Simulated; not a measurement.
# BePd: a two-dimensional strain map

The task, for BePd: strain the cell in the xy plane and along z independently.

Computed with an electronic-structure code (DFT PBEsol, scalar-relativistic, plane waves, PAW, unless a step's input says otherwise).

### Step 1. The starting structure

It takes space group Pm-3m (No. 221, cubic). Conventional cell: a = 2.813 Å, b = 2.813 Å, c = 2.813 Å, α = 90.00°, β = 90.00°, γ = 90.00°. Be (site symmetry m-3m) has 8 Pd at 2.44 Å in its first shell of neighbours. Pd (site symmetry m-3m) is surrounded by 8 Be at 2.44 Å.

Coordinates:

```cif
data_structure
_symmetry_space_group_name_H-M 'Pm-3m'
_symmetry_Int_Tables_number 221
_cell_length_a 2.8130
_cell_length_b 2.8130
_cell_length_c 2.8130
_cell_angle_alpha 90.000
_cell_angle_beta 90.000
_cell_angle_gamma 90.000
_cell_volume 22.26
loop_
_atom_site_label
_atom_site_type_symbol
_atom_site_symmetry_multiplicity
_atom_site_Wyckoff_symbol
_atom_site_fract_x
_atom_site_fract_y
_atom_site_fract_z
_atom_site_occupancy
Be1 Be 1 a 0.00000 0.00000 0.00000 1
Pd1 Pd 1 b 0.50000 0.50000 0.50000 1
```

No relaxation comes first: the listed cell is the starting point.

### Step 2. The reference cell

The reference gives a free energy of -6998.2474 eV, pressure -2.97 GPa, largest force 0.000 eV/Å and gap on the mesh none (metal). It was computed beforehand with the settings of the runs below.

### Step 3. Next: a two-dimensional strain map

The cell is strained by p along both x and y and by q along z, with fractional coordinates fixed.

### Step 4. At p = -0.030, q = -0.030

The input, input.yaml:

```yaml
crystal:
  lattice:
    - [2.72861, 0.0, 0.0]
    - [0.0, 2.72861, 0.0]
    - [0.0, 0.0, 2.72861]
  atoms:
    - { symbol: Be, position: [0.0, 0.0, 0.0] }
    - { symbol: Pd, position: [0.5, 0.5, 0.5] }
basis:
  ecutwfc: 420
kpoints:
  mp_grid: { grid: [16, 16, 16] }
hamiltonian:
  xc: pbesol
scf:
  occupations: { method: gaussian, width: 0.15 }
output:
  forces: true
  stress: true
  eigenvalues: true
```

Run with:

```sh
$ dft run input.yaml --threads 1 --pin off --max-ram 2560MiB --backend cpu --events-out ev --progress --plain --runs-dir out
```

Output (excerpt; [...] marks lines left out):

```text
Warning: RAYON_NUM_THREADS=1 ignored (pool sized by the plan → 1); use --threads N
[...]
Pseudopotentials: kind: paw
Pseudopotential: Be, paw, valence charge 2, recommended cutoff 420 eV (normal), Be.paw
Pseudopotential: Pd, paw, valence charge 18, recommended cutoff 420 eV (normal), Pd.paw
Functional definition: PBEsol
[...]
Crystal: 2 atoms, lattice volume = 20.315 Å³
Basis set: ecut = 420 eV, 389 PW (Γ), exchange–correlation on 40×40×40 points (8 copies of the dense FFT grid, shifted against one another)
Bands: 14, of which v1, the nominal top of the filled ones, is band 10 counted from 1 (9 counted from 0)
Symmetry: 48 space group operations
Space group: Pm-3m (ITA 221), of the structure as read, at distance tolerance 2.7e-5 Å
[...]
SCF converged after 6 iterations
Free energy (F): -6998.172048 eV
[...]
E sigma→0 (E₀):  -6998.168080 eV
Entropy (-TS):   -0.007937 eV (-3.968 meV/atom)
Fermi energy:    18.916515 eV
[...]
--- Forces (eV/Å), atoms counted from 1 ---
  atom   1  Be    -0.00000000    -0.00000000    -0.00000000
  atom   2  Pd     0.00000000     0.00000000     0.00000000
[...]
--- Stress (GPa, compression-positive) ---
       17.041662       0.000000       0.000000
        0.000000      17.041662       0.000000
        0.000000       0.000000      17.041662
  P = ⅓ Tr σ = 17.0417 GPa (170.417 kbar)
--- Band table (eV; the first three rows and the last of 165) ---
  k-point 0: bands = ["-66.8286", "-32.4631", "-32.4631", "-32.4631", "8.4669", "12.5548", "12.5548", "16.3510", "16.3510", "16.3510", "24.3692", "24.3692", "24.3692", "33.8353"]
[...]
```

Wall time 2.2 s (1 thread of Arm Neoverse V2, shared host); peak memory 0.31 GiB.

### Step 5. Point p = -0.030, q = 0.000

Edit input.yaml of step 4 so:

```diff
@@ -4,3 +4,3 @@
     - [0.0, 2.72861, 0.0]
-    - [0.0, 0.0, 2.72861]
+    - [0.0, 0.0, 2.813]
   atoms:
```

Run with:

```sh
$ dft run input.yaml --threads 1 --pin off --max-ram 2560MiB --backend cpu --events-out ev --progress --plain --runs-dir out
```

Output (excerpt; [...] marks lines left out):

```text
[...]
SCF converged after 6 iterations
Free energy (F): -6998.222409 eV
[...]
E sigma→0 (E₀):  -6998.218757 eV
Entropy (-TS):   -0.007305 eV (-3.652 meV/atom)
Fermi energy:    18.162932 eV
[...]
--- Forces (eV/Å), atoms counted from 1 ---
  atom   1  Be    -0.00000000     0.00000000     0.00000000
  atom   2  Pd     0.00000000     0.00000000     0.00000000
[...]
--- Stress (GPa, compression-positive) ---
        9.912866       0.000000       0.000000
        0.000000       9.912866       0.000000
        0.000000       0.000000       9.038250
  P = ⅓ Tr σ = 9.6213 GPa (96.213 kbar)
--- Band table (eV; the first three rows and the last of 405) ---
  k-point 0: bands = ["-67.4141", "-33.0639", "-33.0526", "-33.0526", "7.9983", "12.0377", "12.1365", "15.6657", "15.6657", "15.8112", "23.0104", "23.9314", "23.9314", "32.6594"]
[...]
```

Wall time 5 s (1 thread of Arm Neoverse V2, shared host); peak memory 0.37 GiB.

### Step 6. p = -0.030, q = 0.030

Edit input.yaml of step 5 so:

```diff
@@ -4,3 +4,3 @@
     - [0.0, 2.72861, 0.0]
-    - [0.0, 0.0, 2.813]
+    - [0.0, 0.0, 2.89739]
   atoms:
```

Run with:

```sh
$ dft run input.yaml --threads 1 --pin off --max-ram 2560MiB --backend cpu --events-out ev --progress --plain --runs-dir out
```

Output (excerpt; [...] marks lines left out):

```text
[...]
SCF converged after 6 iterations
Free energy (F): -6998.242751 eV
[...]
E sigma→0 (E₀):  -6998.240323 eV
Entropy (-TS):   -0.004856 eV (-2.428 meV/atom)
Fermi energy:    17.440162 eV
[...]
--- Forces (eV/Å), atoms counted from 1 ---
  atom   1  Be     0.00000000     0.00000000     0.00000000
  atom   2  Pd     0.00000000    -0.00000000     0.00000000
[...]
--- Stress (GPa, compression-positive) ---
        4.620637       0.000000       0.000000
        0.000000       4.620637       0.000000
        0.000000       0.000000       1.238464
  P = ⅓ Tr σ = 3.4932 GPa (34.932 kbar)
--- Band table (eV; the first three rows and the last of 405) ---
  k-point 0: bands = ["-67.9629", "-33.6335", "-33.5987", "-33.5987", "7.5606", "11.5572", "11.7171", "15.0343", "15.0343", "15.3083", "21.7557", "23.5166", "23.5166", "31.3982"]
[...]
```

It took 5.1 s on 1 thread of Arm Neoverse V2, shared host; peak memory 0.37 GiB.

### Step 7. p = 0.000, q = -0.030

Edit input.yaml of step 6 so:

```diff
@@ -2,5 +2,5 @@
   lattice:
-    - [2.72861, 0.0, 0.0]
-    - [0.0, 2.72861, 0.0]
-    - [0.0, 0.0, 2.89739]
+    - [2.813, 0.0, 0.0]
+    - [0.0, 2.813, 0.0]
+    - [0.0, 0.0, 2.72861]
   atoms:
```

Run with:

```sh
$ dft run input.yaml --threads 1 --pin off --max-ram 2560MiB --backend cpu --events-out ev --progress --plain --runs-dir out
```

Output (excerpt; [...] marks lines left out):

```text
[...]
SCF converged after 6 iterations
Free energy (F): -6998.244302 eV
[...]
E sigma→0 (E₀):  -6998.240095 eV
Entropy (-TS):   -0.008414 eV (-4.207 meV/atom)
Fermi energy:    17.461868 eV
[...]
--- Forces (eV/Å), atoms counted from 1 ---
  atom   1  Be    -0.00000000     0.00000000     0.00000000
  atom   2  Pd     0.00000000     0.00000000     0.00000000
[...]
--- Stress (GPa, compression-positive) ---
        1.791013       0.000000       0.000000
        0.000000       1.791013       0.000000
        0.000000       0.000000       5.501601
  P = ⅓ Tr σ = 3.0279 GPa (30.279 kbar)
--- Band table (eV; the first three rows and the last of 405) ---
  k-point 0: bands = ["-67.9816", "-33.6395", "-33.6395", "-33.6173", "7.5466", "11.5893", "11.6858", "14.9885", "15.1447", "15.1447", "22.5856", "22.5856", "23.5056", "31.8049"]
[...]
```

Wall time 5.1 s (1 thread of Arm Neoverse V2, shared host); peak memory 0.38 GiB.

### Step 8. At p = 0.000, q = 0.030

Edit input.yaml of step 7 so:

```diff
@@ -4,3 +4,3 @@
     - [0.0, 2.813, 0.0]
-    - [0.0, 0.0, 2.72861]
+    - [0.0, 0.0, 2.89739]
   atoms:
```

Run with:

```sh
$ dft run input.yaml --threads 1 --pin off --max-ram 2560MiB --backend cpu --events-out ev --progress --plain --runs-dir out
```

Output (excerpt; [...] marks lines left out):

```text
Warning: RAYON_NUM_THREADS=1 ignored (pool sized by the plan → 1); use --threads N
[...]
[... 4 set-up lines as earlier in the session ...]
[...]
Crystal: 2 atoms, lattice volume = 22.927 Å³
[...]
  atom   2  Pd     0.00000000    -0.00000000     0.00000000
[...]
--- Stress (GPa, compression-positive) ---
       -7.850055       0.000000       0.000000
        0.000000      -7.850055       0.000000
        0.000000       0.000000      -7.652010
  P = ⅓ Tr σ = -7.7840 GPa (-77.840 kbar)
--- Band table (eV; the first three rows and the last of 405) ---
  k-point 0: bands = ["-69.0619", "-34.7272", "-34.7254", "-34.7254", "6.7045", "10.7342", "10.8242", "13.8747", "13.8747", "13.9965", "20.9434", "21.7851", "21.7851", "29.9565"]
[...]
```

Wall time 5.4 s (1 thread of Arm Neoverse V2, shared host); peak memory 0.38 GiB.

### Step 9. At p = 0.030, q = -0.030

Edit input.yaml of step 8 so:

```diff
@@ -2,5 +2,5 @@
   lattice:
-    - [2.813, 0.0, 0.0]
-    - [0.0, 2.813, 0.0]
-    - [0.0, 0.0, 2.89739]
+    - [2.89739, 0.0, 0.0]
+    - [0.0, 2.89739, 0.0]
+    - [0.0, 0.0, 2.72861]
   atoms:
```

Run with:

```sh
$ dft run input.yaml --threads 1 --pin off --max-ram 2560MiB --backend cpu --events-out ev --progress --plain --runs-dir out
```

Output (excerpt; [...] marks lines left out):

```text
[...]
SCF converged after 6 iterations
Free energy (F): -6998.208698 eV
[...]
E sigma→0 (E₀):  -6998.204506 eV
Entropy (-TS):   -0.008383 eV (-4.192 meV/atom)
Fermi energy:    16.106447 eV
[...]
--- Forces (eV/Å), atoms counted from 1 ---
  atom   1  Be    -0.00000000     0.00000000     0.00000000
  atom   2  Pd     0.00000000     0.00000000     0.00000000
[...]
--- Stress (GPa, compression-positive) ---
       -9.843504       0.000000       0.000000
        0.000000      -9.843504       0.000000
        0.000000       0.000000      -1.548618
  P = ⅓ Tr σ = -7.0785 GPa (-70.785 kbar)
--- Band table (eV; the first three rows and the last of 405) ---
  k-point 0: bands = ["-69.0300", "-34.7084", "-34.7084", "-34.6587", "6.7171", "10.6988", "10.8753", "13.7568", "14.0565", "14.0565", "20.9521", "20.9521", "22.7095", "29.9122"]
[...]
```

Wall time 5.3 s (1 thread of Arm Neoverse V2, shared host); peak memory 0.38 GiB.

### Step 10. Point p = 0.030, q = 0.000

Edit input.yaml of step 9 so:

```diff
@@ -4,3 +4,3 @@
     - [0.0, 2.89739, 0.0]
-    - [0.0, 0.0, 2.72861]
+    - [0.0, 0.0, 2.813]
   atoms:
```

Run with:

```sh
$ dft run input.yaml --threads 1 --pin off --max-ram 2560MiB --backend cpu --events-out ev --progress --plain --runs-dir out
```

Output (excerpt; [...] marks lines left out):

```text
[...]
SCF converged after 6 iterations
Free energy (F): -6998.179918 eV
[...]
E sigma→0 (E₀):  -6998.175299 eV
Entropy (-TS):   -0.009238 eV (-4.619 meV/atom)
Fermi energy:    15.533655 eV
[...]
--- Forces (eV/Å), atoms counted from 1 ---
  atom   1  Be    -0.00000000     0.00000000     0.00000000
  atom   2  Pd     0.00000000     0.00000000     0.00000000
[...]
--- Stress (GPa, compression-positive) ---
      -12.545558       0.000000       0.000000
        0.000000     -12.545558       0.000000
        0.000000       0.000000     -10.833176
  P = ⅓ Tr σ = -11.9748 GPa (-119.748 kbar)
--- Band table (eV; the first three rows and the last of 405) ---
  k-point 0: bands = ["-69.5645", "-35.2379", "-35.2379", "-35.2282", "6.3116", "10.3315", "10.4214", "13.2793", "13.4095", "13.4095", "20.5658", "20.5658", "21.4054", "29.2161"]
[...]
```

Wall time 5.4 s (1 thread of Arm Neoverse V2, shared host); peak memory 0.38 GiB.

### Step 11. At p = 0.030, q = 0.030

Edit input.yaml of step 10 so:

```diff
@@ -4,3 +4,3 @@
     - [0.0, 2.89739, 0.0]
-    - [0.0, 0.0, 2.813]
+    - [0.0, 0.0, 2.89739]
   atoms:
@@ -20 +20,5 @@
   eigenvalues: true
+  write_density: true
+  write_potential: true
+  elf: true
+  volumetric_format: npy
```

Run with:

```sh
$ dft run input.yaml --threads 1 --pin off --max-ram 2560MiB --backend cpu --events-out ev --progress --plain --runs-dir out
```

Output (excerpt; [...] marks lines left out):

```text
Warning: RAYON_NUM_THREADS=1 ignored (pool sized by the plan → 1); use --threads N
[...]
[... 4 set-up lines as earlier in the session ...]
[...]
Crystal: 2 atoms, lattice volume = 24.323 Å³
[...]
  atom   2  Pd     0.00000000     0.00000000    -0.00000000
[...]
--- Stress (GPa, compression-positive) ---
      -15.735752       0.000000       0.000000
        0.000000     -15.735752       0.000000
        0.000000       0.000000     -15.735752
  P = ⅓ Tr σ = -15.7358 GPa (-157.358 kbar)
--- Band table (eV; the first three rows and the last of 165) ---
  k-point 0: bands = ["-70.0579", "-35.7342", "-35.7342", "-35.7342", "5.9325", "9.9849", "9.9849", "12.8256", "12.8256", "12.8256", "20.1994", "20.1994", "20.1994", "28.5590"]
[...]
```

It took 3.2 s on 1 thread of Arm Neoverse V2, shared host; peak memory 0.32 GiB.

Density in a lattice plane of the grid's cell (edges 2.90 and 2.90 Å, at 0.000 of the third edge), which holds Be.

Values in e/Å³, 12 rows by 12 columns:
```
0.09 0.12 0.18 0.20 0.19 0.17 0.17 0.17 0.19 0.20 0.18 0.12
0.16 0.18 0.20 0.20 0.19 0.19 0.18 0.19 0.19 0.20 0.20 0.18
0.19 0.20 0.20 0.21 0.21 0.20 0.20 0.20 0.21 0.21 0.20 0.20
0.18 0.19 0.19 0.21 0.22 0.23 0.23 0.23 0.22 0.21 0.19 0.19
0.17 0.17 0.19 0.20 0.23 0.25 0.26 0.25 0.23 0.20 0.19 0.17
0.16 0.17 0.18 0.20 0.23 0.26 0.27 0.26 0.23 0.20 0.18 0.17
0.17 0.17 0.19 0.20 0.23 0.25 0.26 0.25 0.23 0.20 0.19 0.17
0.18 0.19 0.19 0.21 0.22 0.23 0.23 0.23 0.22 0.21 0.19 0.19
0.19 0.20 0.20 0.21 0.21 0.20 0.20 0.20 0.21 0.21 0.20 0.20
0.16 0.18 0.20 0.20 0.19 0.19 0.18 0.19 0.19 0.20 0.20 0.18
0.09 0.12 0.18 0.20 0.19 0.17 0.17 0.17 0.19 0.20 0.18 0.12
0.04 0.09 0.16 0.19 0.18 0.17 0.16 0.17 0.18 0.19 0.16 0.09
```
Columns run along the first of these edges and rows up along the second, over one cell in 12 and 12 even steps from the bottom left corner. Atoms in the plane (fractional): Be at (0.00, 0.00).

ELF in the same plane.

Ten even steps from '0' (0.00) to '9' (0.43):
```
000024789998889998742000
000136899988888999863100
112358999988788999985321
345689999877777899998654
677899998777677789999877
889999987766666778999998
999998877666666677889999
999888776666566667788899
888877766655555666777888
888877666655555666677888
888877766655555666777888
999888776666566667788899
999998877666666677889999
889999987766666778999998
677899998777677789999877
345689999877777899998654
112358999988788999985321
000136899988888999863100
000024789998889998742000
000013689998889998631000
```
Columns run along the first of these edges and rows up along the second, over one cell in 24 and 20 even steps from the bottom left corner. Atoms in the plane (fractional): Be at (0.00, 0.00).

Both are smooth fields of the valence electrons: close to the nuclei they are not physical.

### Step 12. Point p = -0.030, q = -0.015

Edit input.yaml of step 11 so:

```diff
@@ -2,5 +2,5 @@
   lattice:
-    - [2.89739, 0.0, 0.0]
-    - [0.0, 2.89739, 0.0]
-    - [0.0, 0.0, 2.89739]
+    - [2.72861, 0.0, 0.0]
+    - [0.0, 2.72861, 0.0]
+    - [0.0, 0.0, 2.770805]
   atoms:
@@ -20,5 +20 @@
   eigenvalues: true
-  write_density: true
-  write_potential: true
-  elf: true
-  volumetric_format: npy
```

Run with:

```sh
$ dft run input.yaml --threads 1 --pin off --max-ram 2560MiB --backend cpu --events-out ev --progress --plain --runs-dir out
```

Output (excerpt; [...] marks lines left out):

```text
[...]
SCF converged after 6 iterations
Free energy (F): -6998.201090 eV
[...]
E sigma→0 (E₀):  -6998.197135 eV
Entropy (-TS):   -0.007910 eV (-3.955 meV/atom)
Fermi energy:    18.540947 eV
[...]
--- Forces (eV/Å), atoms counted from 1 ---
  atom   1  Be    -0.00000000    -0.00000000     0.00000000
  atom   2  Pd     0.00000000    -0.00000000     0.00000000
[...]
--- Stress (GPa, compression-positive) ---
       13.343841       0.000000       0.000000
        0.000000      13.343841       0.000000
        0.000000       0.000000      12.738061
  P = ⅓ Tr σ = 13.1419 GPa (131.419 kbar)
--- Band table (eV; the first three rows and the last of 405) ---
  k-point 0: bands = ["-67.1265", "-32.7694", "-32.7633", "-32.7633", "8.2286", "12.2922", "12.3448", "16.0005", "16.0005", "16.0767", "23.6762", "24.1472", "24.1472", "33.2598"]
[...]
```

It took 5.1 s on 1 thread of Arm Neoverse V2, shared host; peak memory 0.37 GiB.

### Step 13. p = -0.030, q = 0.015

Edit input.yaml of step 12 so:

```diff
@@ -4,3 +4,3 @@
     - [0.0, 2.72861, 0.0]
-    - [0.0, 0.0, 2.770805]
+    - [0.0, 0.0, 2.855195]
   atoms:
```

Run with:

```sh
$ dft run input.yaml --threads 1 --pin off --max-ram 2560MiB --backend cpu --events-out ev --progress --plain --runs-dir out
```

Output (excerpt; [...] marks lines left out):

```text
[...]
SCF converged after 6 iterations
Free energy (F): -6998.236434 eV
[...]
E sigma→0 (E₀):  -6998.233477 eV
Entropy (-TS):   -0.005914 eV (-2.957 meV/atom)
Fermi energy:    17.793855 eV
[...]
--- Forces (eV/Å), atoms counted from 1 ---
  atom   1  Be    -0.00000000     0.00000000     0.00000000
  atom   2  Pd     0.00000000    -0.00000000     0.00000000
[...]
--- Stress (GPa, compression-positive) ---
        7.019076       0.000000       0.000000
        0.000000       7.019076       0.000000
        0.000000       0.000000       5.216549
  P = ⅓ Tr σ = 6.4182 GPa (64.182 kbar)
--- Band table (eV; the first three rows and the last of 405) ---
  k-point 0: bands = ["-67.6923", "-33.3511", "-33.3305", "-33.3305", "7.7758", "11.7931", "11.9275", "15.3443", "15.3443", "15.5554", "22.3706", "23.7212", "23.7212", "32.0371"]
[...]
```

Wall time 5.1 s (1 thread of Arm Neoverse V2, shared host); peak memory 0.37 GiB.

### Step 14. p = -0.015, q = -0.030

Edit input.yaml of step 13 so:

```diff
@@ -2,5 +2,5 @@
   lattice:
-    - [2.72861, 0.0, 0.0]
-    - [0.0, 2.72861, 0.0]
-    - [0.0, 0.0, 2.855195]
+    - [2.770805, 0.0, 0.0]
+    - [0.0, 2.770805, 0.0]
+    - [0.0, 0.0, 2.72861]
   atoms:
```

Run with:

```sh
$ dft run input.yaml --threads 1 --pin off --max-ram 2560MiB --backend cpu --events-out ev --progress --plain --runs-dir out
```

Output (excerpt; [...] marks lines left out):

```text
Warning: RAYON_NUM_THREADS=1 ignored (pool sized by the plan → 1); use --threads N
[...]
[... 4 set-up lines as earlier in the session ...]
[...]
Crystal: 2 atoms, lattice volume = 20.949 Å³
[...]
  atom   2  Pd     0.00000000     0.00000000     0.00000000
[...]
--- Stress (GPa, compression-positive) ---
        8.961369       0.000000       0.000000
        0.000000       8.961369       0.000000
        0.000000       0.000000      10.458670
  P = ⅓ Tr σ = 9.4605 GPa (94.605 kbar)
--- Band table (eV; the first three rows and the last of 405) ---
  k-point 0: bands = ["-67.4197", "-33.0661", "-33.0661", "-33.0566", "7.9946", "12.0613", "12.1127", "15.6520", "15.7314", "15.7314", "23.4576", "23.4576", "23.9283", "32.8022"]
[...]
```

Run time: 5 s. Hardware: 1 thread of Arm Neoverse V2, shared host; peak memory 0.37 GiB.

### Step 15. At p = -0.015, q = 0.000

Edit input.yaml of step 14 so:

```diff
@@ -4,3 +4,3 @@
     - [0.0, 2.770805, 0.0]
-    - [0.0, 0.0, 2.72861]
+    - [0.0, 0.0, 2.813]
   atoms:
```

Run with:

```sh
$ dft run input.yaml --threads 1 --pin off --max-ram 2560MiB --backend cpu --events-out ev --progress --plain --runs-dir out
```

Output (excerpt; [...] marks lines left out):

```text
[...]
SCF converged after 6 iterations
Free energy (F): -6998.247924 eV
[...]
E sigma→0 (E₀):  -6998.243547 eV
Entropy (-TS):   -0.008754 eV (-4.377 meV/atom)
Fermi energy:    17.480045 eV
[...]
--- Forces (eV/Å), atoms counted from 1 ---
  atom   1  Be    -0.00000000     0.00000000     0.00000000
  atom   2  Pd     0.00000000    -0.00000000     0.00000000
[...]
--- Stress (GPa, compression-positive) ---
        2.881333       0.000000       0.000000
        0.000000       2.881333       0.000000
        0.000000       0.000000       2.642036
  P = ⅓ Tr σ = 2.8016 GPa (28.016 kbar)
--- Band table (eV; the first three rows and the last of 405) ---
  k-point 0: bands = ["-67.9915", "-33.6448", "-33.6416", "-33.6416", "7.5431", "11.6095", "11.6598", "15.0573", "15.0573", "15.1269", "22.5833", "23.0335", "23.0335", "31.8549"]
[...]
```

It took 5.2 s on 1 thread of Arm Neoverse V2, shared host; peak memory 0.37 GiB.

### Step 16. At p = -0.015, q = 0.030

Edit input.yaml of step 15 so:

```diff
@@ -4,3 +4,3 @@
     - [0.0, 2.770805, 0.0]
-    - [0.0, 0.0, 2.813]
+    - [0.0, 0.0, 2.89739]
   atoms:
```

Run with:

```sh
$ dft run input.yaml --threads 1 --pin off --max-ram 2560MiB --backend cpu --events-out ev --progress --plain --runs-dir out
```

Output (excerpt; [...] marks lines left out):

```text
[...]
SCF converged after 6 iterations
Free energy (F): -6998.246989 eV
[...]
E sigma→0 (E₀):  -6998.243847 eV
Entropy (-TS):   -0.006284 eV (-3.142 meV/atom)
Fermi energy:    16.786683 eV
[...]
--- Forces (eV/Å), atoms counted from 1 ---
  atom   1  Be     0.00000000    -0.00000000     0.00000000
  atom   2  Pd     0.00000000     0.00000000     0.00000000
[...]
--- Stress (GPa, compression-positive) ---
       -2.339804       0.000000       0.000000
        0.000000      -2.339804       0.000000
        0.000000       0.000000      -3.227597
  P = ⅓ Tr σ = -2.6357 GPa (-26.357 kbar)
--- Band table (eV; the first three rows and the last of 405) ---
  k-point 0: bands = ["-68.5262", "-34.1915", "-34.1781", "-34.1781", "7.1212", "11.1356", "11.2639", "14.4398", "14.4398", "14.6332", "21.3402", "22.6316", "22.6316", "30.6656"]
[...]
```

Wall time 5.2 s (1 thread of Arm Neoverse V2, shared host); peak memory 0.38 GiB.

(Continued in part 2 of 3.)
